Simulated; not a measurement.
**Molecular dynamics of Nb$_{3}$In**

The input (input.yaml):

```yaml
crystal:
  lattice:
    - [5.212885, -6.975312, 0.0]
    - [5.212885, 6.975312, 0.0]
    - [0.0, 0.0, 9.452865]
  atoms:
    - { symbol: Nb, position: [0.1763101, 0.1507013, 0.72972923] }
    - { symbol: Nb, position: [0.00461535, -0.00363383, 0.48473495] }
    - { symbol: Nb, position: [0.14037885, 0.12334461, 0.24953984] }
    - { symbol: In, position: [0.01060178, -0.02359348, -0.04913162] }
    - { symbol: Nb, position: [0.12818493, 0.50006418, 0.72730971] }
    - { symbol: Nb, position: [-0.02466472, 0.31547869, 0.48623135] }
    - { symbol: Nb, position: [0.18654979, 0.43093408, 0.24570666] }
    - { symbol: In, position: [0.01277752, 0.32843319, -0.00927637] }
    - { symbol: Nb, position: [0.15324458, 0.84993025, 0.7254322] }
    - { symbol: Nb, position: [-0.00117157, 0.66088388, 0.52346132] }
    - { symbol: Nb, position: [0.17340178, 0.83292068, 0.27569325] }
    - { symbol: In, position: [-0.01310643, 0.65458989, -0.00028308] }
    - { symbol: Nb, position: [0.47174302, 0.14864566, 0.72881979] }
    - { symbol: Nb, position: [0.32312551, -0.01423622, 0.48490932] }
    - { symbol: Nb, position: [0.45795492, 0.16125735, 0.26051345] }
    - { symbol: In, position: [0.31844047, 0.00781644, -0.00352366] }
    - { symbol: Nb, position: [0.47906267, 0.47332139, 0.73526922] }
    - { symbol: Nb, position: [0.3382585, 0.31084293, 0.49783814] }
    - { symbol: Nb, position: [0.52238597, 0.50861127, 0.24317827] }
    - { symbol: In, position: [0.35445199, 0.33101379, -0.01613926] }
    - { symbol: Nb, position: [0.52444929, 0.76982737, 0.73222036] }
    - { symbol: Nb, position: [0.3570941, 0.6639902, 0.47862748] }
    - { symbol: Nb, position: [0.52189309, 0.80808454, 0.24274433] }
    - { symbol: In, position: [0.30035477, 0.64378098, -0.03884606] }
    - { symbol: Nb, position: [0.85495537, 0.15101597, 0.73530472] }
    - { symbol: Nb, position: [0.69940923, -0.01794371, 0.46767295] }
    - { symbol: Nb, position: [0.81942489, 0.1208737, 0.25631286] }
    - { symbol: In, position: [0.65105834, -0.03970896, -0.02638006] }
    - { symbol: Nb, position: [0.83519165, 0.46506704, 0.75238304] }
    - { symbol: Nb, position: [0.68395381, 0.30351073, 0.50967473] }
    - { symbol: Nb, position: [0.82938268, 0.470149, 0.25627863] }
    - { symbol: In, position: [0.67404907, 0.30104861, 0.02447167] }
    - { symbol: Nb, position: [0.83633962, 0.82109554, 0.71373845] }
    - { symbol: Nb, position: [0.65160409, 0.61250163, 0.50086963] }
    - { symbol: Nb, position: [0.82859234, 0.77949557, 0.28250659] }
    - { symbol: In, position: [0.63635609, 0.61016112, -0.03013657] }
basis:
  ecutwfc: 420.0
kpoints:
  mp_grid: { grid: [2, 2, 1] }
hamiltonian:
  xc: pbe
scf:
  occupations: { method: fermi_dirac, width: 0.17 }
  lower_state_search: "off"
md:
  timestep: 4.5
  n_steps: 250
  ensemble: nvt_langevin
  temperature: 1200.0
  initial_velocities: maxwell_boltzmann
  seed: 589551
  friction: 0.05
```

Launched with:

```bash
$ dft run input.yaml --threads 4 --pin off --max-ram 10240MiB --backend cpu --events-out ev --progress --plain --runs-dir out
```

It goes on from the last frame of an earlier run, with new velocities.

Output, in part (step lines):

```
md step     0: t =     0.00 fs  T =  1166.7 K  F+E_penalty+E_count = -173282.34597756 eV  E_kin = 5.428920 eV  (8 SCF iters)
md step     1: t =     4.50 fs  T =  1102.0 K  F+E_penalty+E_count = -173282.32025248 eV  E_kin = 5.127841 eV  (7 SCF iters)
md step     2: t =     9.00 fs  T =  1131.1 K  F+E_penalty+E_count = -173282.32571049 eV  E_kin = 5.263576 eV  (7 SCF iters)
md step     3: t =    13.50 fs  T =  1125.9 K  F+E_penalty+E_count = -173282.40902177 eV  E_kin = 5.239444 eV  (7 SCF iters)
md step     4: t =    18.00 fs  T =  1051.8 K  F+E_penalty+E_count = -173282.57165390 eV  E_kin = 4.894332 eV  (7 SCF iters)
md step     5: t =    22.50 fs  T =  1289.9 K  F+E_penalty+E_count = -173282.79842168 eV  E_kin = 6.002539 eV  (6 SCF iters)
md step     6: t =    27.00 fs  T =  1395.4 K  F+E_penalty+E_count = -173283.07194528 eV  E_kin = 6.493351 eV  (7 SCF iters)
md step     7: t =    31.50 fs  T =  1238.5 K  F+E_penalty+E_count = -173283.29638202 eV  E_kin = 5.763346 eV  (6 SCF iters)
[... lines left out ...]
```

The steps, from the saved trajectory:

```tsv
time (fs)	T (K)	potential energy less start (eV)
0	1167	0.000
36	1452	-1.153
72	940	-2.009
108	1338	-3.939
144	1035	-3.785
180	1085	-2.539
216	1109	-2.756
252	1222	-3.283
288	1085	-2.088
324	1480	-3.626
360	1369	-3.395
396	1245	-3.706
432	1136	-2.923
468	1333	-2.982
504	1312	-4.104
540	1610	-2.736
576	1278	-2.154
612	1402	-3.602
648	1329	-4.645
684	1173	-4.067
720	1145	-2.870
756	1278	-3.083
792	856	-3.925
828	1385	-4.526
864	1183	-3.117
900	970	-2.839
936	1276	-2.710
972	1543	-2.290
1008	1030	-3.532
1044	1210	-3.058
1080	1179	-3.365
1116	1537	-3.295
```

The run went to its last step. A run of 1.1 ps of so small a system gives no equilibrium averages. Limits of this set-up: coarse k mesh.

Mean squared displacements from the first frame to the last, about the centre of mass: Nb 0.16 Å², In 0.15 Å².

Last frame:

```xyz
36
Lattice="5.2129 -6.9753 0.0000 5.2129 6.9753 0.0000 0.0000 0.0000 9.4529" Properties=species:S:1:pos:R:3
Nb 1.511 -0.017 6.804
Nb 0.032 0.035 4.493
Nb 1.811 0.011 2.527
In -0.055 -0.103 0.273
Nb 3.458 2.249 7.163
Nb 1.780 2.232 4.703
Nb 3.288 2.514 2.397
In 1.672 2.134 0.036
Nb 5.368 4.729 6.799
Nb 3.569 4.686 4.461
Nb 5.118 4.559 2.497
In 3.438 4.562 -0.318
Nb 3.651 -2.231 6.878
Nb 1.725 -2.376 4.530
Nb 3.461 -2.636 2.407
In 1.735 -2.318 0.100
Nb 5.210 0.031 6.837
Nb 3.520 0.082 4.647
Nb 4.818 -0.010 2.229
In 3.416 -0.153 -0.345
Nb 6.689 2.520 6.974
Nb 5.184 2.458 4.619
Nb 6.923 2.191 2.095
In 5.148 2.514 -0.246
Nb 5.391 -4.738 7.147
Nb 3.329 -4.768 4.800
Nb 4.996 -4.692 2.495
In 3.314 -4.742 -0.177
Nb 7.044 -2.278 6.968
Nb 5.296 -2.476 4.542
Nb 7.031 -2.058 2.418
In 5.519 -2.286 -0.003
Nb 8.884 -0.227 6.989
Nb 6.857 0.144 4.734
Nb 8.523 0.114 2.322
In 6.765 0.113 -0.258
```

The run took 36 min on 4 threads of Intel(R) Xeon(R) Platinum 8488C (Sapphire Rapids), with other jobs on the host, peak memory 4 GiB.
